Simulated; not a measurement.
# LiMg and its elements: formation energy from the elements in Python

Is LiMg stable against its elements? The task is a formation energy from the elements, for LiMg and its elements.

Computed with the Python package of the program. Level of theory: DFT r2SCAN, plane waves, PAW.

## Step 1: The system

LiMg Pm-3m: Symmetry: Pm-3m, No. 221, cubic system. The conventional cell has a = 3.415 Å, b = 3.415 Å, c = 3.415 Å, α = 90.00°, β = 90.00°, γ = 90.00°. Around Li (site symmetry m-3m) lie 8 Mg at 2.96 Å. Around Mg (site symmetry m-3m) lie 8 Li at 2.96 Å.

Li Im-3m: It takes space group Im-3m (No. 229, cubic). Conventional cell: a = 3.509 Å, b = 3.509 Å, c = 3.509 Å, α = 90.00°, β = 90.00°, γ = 90.00°. Li (site symmetry m-3m) has 8 Li at 3.04 Å as nearest neighbours.

Mg P6_3/mmc: Symmetry: P6_3/mmc, No. 194, hexagonal system. The conventional cell has a = 3.209 Å, b = 3.209 Å, c = 5.210 Å, α = 90.00°, β = 90.00°, γ = 120.00°. Mg (site symmetry -6m2) has 12 Mg at 3.20 to 3.21 Å as nearest neighbours.

Input file limg_limg.cif:

```cif
data_LiMg
_cell_length_a 3.415326
_cell_length_b 3.415326
_cell_length_c 3.415326
_cell_angle_alpha 90.00000
_cell_angle_beta 90.00000
_cell_angle_gamma 90.00000
_symmetry_space_group_name_H-M 'P 1'
_symmetry_Int_Tables_number 1
loop_
_symmetry_equiv_pos_as_xyz
'x, y, z'
loop_
_atom_site_label
_atom_site_type_symbol
_atom_site_fract_x
_atom_site_fract_y
_atom_site_fract_z
Li1 Li    0.000000    0.000000    0.000000
Mg2 Mg    0.500000    0.500000    0.500000
```

Input file limg_li.extxyz:

```xyz
1
Lattice="-1.75465 1.75465 1.75465 1.75465 -1.75465 1.75465 1.75465 1.75465 -1.75465" Properties=species:S:1:pos:R:3 pbc="T T T"
Li    0.00000000    0.00000000    0.00000000
```

limg_mg.cif, read by the script:

```cif
data_Mg
_cell_length_a 3.209300
_cell_length_b 3.209300
_cell_length_c 5.210300
_cell_angle_alpha 90.00000
_cell_angle_beta 90.00000
_cell_angle_gamma 120.00000
_symmetry_space_group_name_H-M 'P 1'
_symmetry_Int_Tables_number 1
loop_
_symmetry_equiv_pos_as_xyz
'x, y, z'
loop_
_atom_site_label
_atom_site_type_symbol
_atom_site_fract_x
_atom_site_fract_y
_atom_site_fract_z
Mg1 Mg    0.333333    0.666667    0.250000
Mg2 Mg    0.666667    0.333333    0.750000
```

## Step 2: The script

limg.py

```python
"""Heat of formation of LiMg at zero temperature, after relaxing cells and atoms."""

from collections import Counter
import warnings

import dft as az
from ase.io import read
import numpy as np

XC = "r2SCAN"
KSPACING = 0.14
FILLING = "gaussian"
SIGMA = 0.05


def run_phase(name, crystal):
    calc = (
        crystal.calculation()
        .functional(XC)
        .basis(24 * az.Ha)
        .kpoints(spacing=KSPACING)
        .occupations(FILLING, width=SIGMA)
        .stress()
    )
    calc = calc.relax(force_tolerance=0.02, cell=True)
    return calc.run()


def counts(outcome):
    return Counter(site.symbol for site in outcome.lattice.sites)

def formation_energy(outcome, mu):
    n = counts(outcome)
    return (outcome.report["energy_sigma0_ev"] - sum(k * mu[element] for element, k in n.items())) / sum(n.values())


def volume_per_atom(outcome):
    return abs(np.linalg.det(outcome.lattice.cell_ang)) / len(outcome.lattice.sites)

warnings.simplefilter("ignore", az.DeckWarning)

phases = {}
atoms = read("limg_limg.cif")
limg = az.Crystal.from_ase(atoms)
phases["LiMg"] = limg
li = az.Crystal.from_extxyz("limg_li.extxyz")
phases["Li"] = li
atoms = read("limg_mg.cif")
mg = az.Crystal.from_ase(atoms)
phases["Mg"] = mg

done = {name: run_phase(name, crystal) for name, crystal in phases.items()}

# chemical potentials of the elements at zero temperature
references = {"Li": "Li", "Mg": "Mg"}
mu = {element: done[name].report["energy_sigma0_ev"] / len(done[name].lattice.sites) for element, name in references.items()}

target = done["LiMg"]
heat = formation_energy(target, mu)
for element, value in mu.items():
    print(f"mu({element}) = {value:.4f} eV from {references[element]}, {volume_per_atom(done[references[element]]):.2f} A^3/atom")
print(f"formation energy of LiMg: {heat:.4f} eV/atom = {96.4853 * heat:.1f} kJ/mol of atoms")
```

## Step 3: What the engine is handed

The package turns the script's settings into the engine's input (first run):

```yaml
crystal:
  lattice:
    - [3.415326, 0.0, 0.0]
    - [0.0, 3.415326, 0.0]
    - [0.0, 0.0, 3.415326]
  atoms:
    - { symbol: Li, position: [0.0, 0.0, 0.0] }
    - { symbol: Mg, position: [0.49999999999999994, 0.49999999999999994, 0.49999999999999994] }
basis:
  ecutwfc: 653.073269903712
kpoints:
  mp_grid:
    kspacing: 0.14
hamiltonian:
  xc: r2scan
scf:
  occupations:
    method: gaussian
    width: 0.05
relax:
  f_tol: 0.02
  cell: {}
output:
  stress: true
```

## Step 4: Running it

Run with:

```bash
python limg.py
```

**Question.** Is LiMg bound against its elements at this level, and by how much?

The runs gave:

```
                                quantity            value
                        formation energy  -0.0526 eV/atom
                           runs compared                3
energy of LiMg (run 1) from the elements     -53 meV/atom
```

**Reading.** The formation energy is negative: it is stable against its elements at zero temperature, which says nothing yet of competing compounds. The formation energy is -0.053 eV an atom (-5.1 kJ per mole of atoms), so LiMg lies below the reference phases. In run 1, the volume grew by 1.4 % over 1 move, and the space group stayed Pm-3m. A measured lattice constant a of Mg is 3.209 Å (300 K; powder; quoted in “Thermoelastic equation of state and melting of Mg metal at high pressure and high temperature”, 2019, arxiv:1909.00645); the calculated 3.172 Å misses it by -1.2 %. Measured lattice constant c of Mg: 5.211 Å (300 K; powder; quoted in “Thermoelastic equation of state and melting of Mg metal at high pressure and high temperature”, 2019, arxiv:1909.00645). This calculation gives 5.186 Å (-0.5 %). 2 values of this kind are on record (5.211 to 5.213 Å); this one was drawn at random, those with a stated uncertainty first. That is the cell relaxed with r2SCAN, without thermal expansion or zero-point motion. In run 3, the volume shrank by 2.8 % over 2 moves, and the space group stayed P6_3/mmc. Caveats:
- The compound is the structure given, not necessarily its lowest; energies are at zero temperature, with no correction for gases. A semilocal functional's error on such energies is often 0.05 to 0.1 eV an atom, and 0.1 to 0.3 eV against gases such as O2 or F2.

**Sources of the measured values.**

Magnesium, hexagonal close-packed (P6₃/mmc)

Q: What is the spacing of the hexagonal planes?
A: STEM fringes in the Mg layers of a Mg/Co multilayer give c/2 = 0.26 ± 0.01 nm, matching bulk Mg [3]. This agrees with the hexagonal close-packed structure but is too coarse to test a computed c.

Q: How stiff is it?
A: Nanoindentation of a diamond-polished polycrystal gives a Young modulus of 38 ± 2 GPa [2], below the usual 45 GPa or so.

Q: How well does it conduct?
A: At room temperature, a film on glass has a resistivity of 5.69 ± 0.06 μΩ cm, above the usual 4.4 μΩ cm or so, probably because of surface oxide or impurities [1]. Phonons and defects supply all of this, so a static, perfect crystal would show none.

Q: What do core-level spectra show?
A: XPS of an argon-sputtered film puts Mg 2p at 48.7 eV [6], a doubtful value about 1 eV below the usual one. In ball-milled Mg(B₃H₈)₂–MgH₂, a small, broad X-ray absorption peak near 1300 eV is assigned to metallic Mg at the surface [5].

Q: How does its deposition compare with sodium's?
A: In tetrahydrofuran, cyclic voltammetry places Mg deposition 0.57 V above that of Na [4], which is not a difference of standard potentials.

Sources

[1] "The highly tunable Mg-Ni-H switchable mirror system" (2005, arXiv:cond-mat/0503147)
[2] "Enhancing Magnesium Bioactivity for Biomedical Applications: Effects of Laser Texturing and Sandblasting on Surface Properties" (2024, doi:10.3390/ma17204978)
[3] "Investigation of the thermal stability of Mg/Co periodic multilayers for EUV applications" (2011, arXiv:1112.1292)
[4] "Magnesium-Sodium Hybrid Battery With High Voltage, Capacity and Cyclability" (2018, doi:10.3389/fchem.2018.00611)
[5] "Thermal Conversion of Unsolvated Mg(B3H8)2 to BH4– in the Presence of MgH2" (2021, doi:10.1021/acsaem.1c00159)
[6] "Destabilized Passivation Layer on Magnesium-Based Intermetallics as Potential Anode Active Materials for Magnesium Ion Batteries" (2019, doi:10.3389/fchem.2019.00007)

From “Thermoelastic equation of state and melting of Mg metal at high pressure and high temperature”, 2019, arxiv:1909.00645, for a powder of Mg at 300 K: lattice constant a 3.209 ± 0.002 Å; lattice constant c 5.211 ± 0.003 Å.

Time and hardware: 4 timed runs behind this needed 16 to 95 s of wall time each, on one thread of Arm Neoverse V1. The hosts were shared, and the program was a development build.
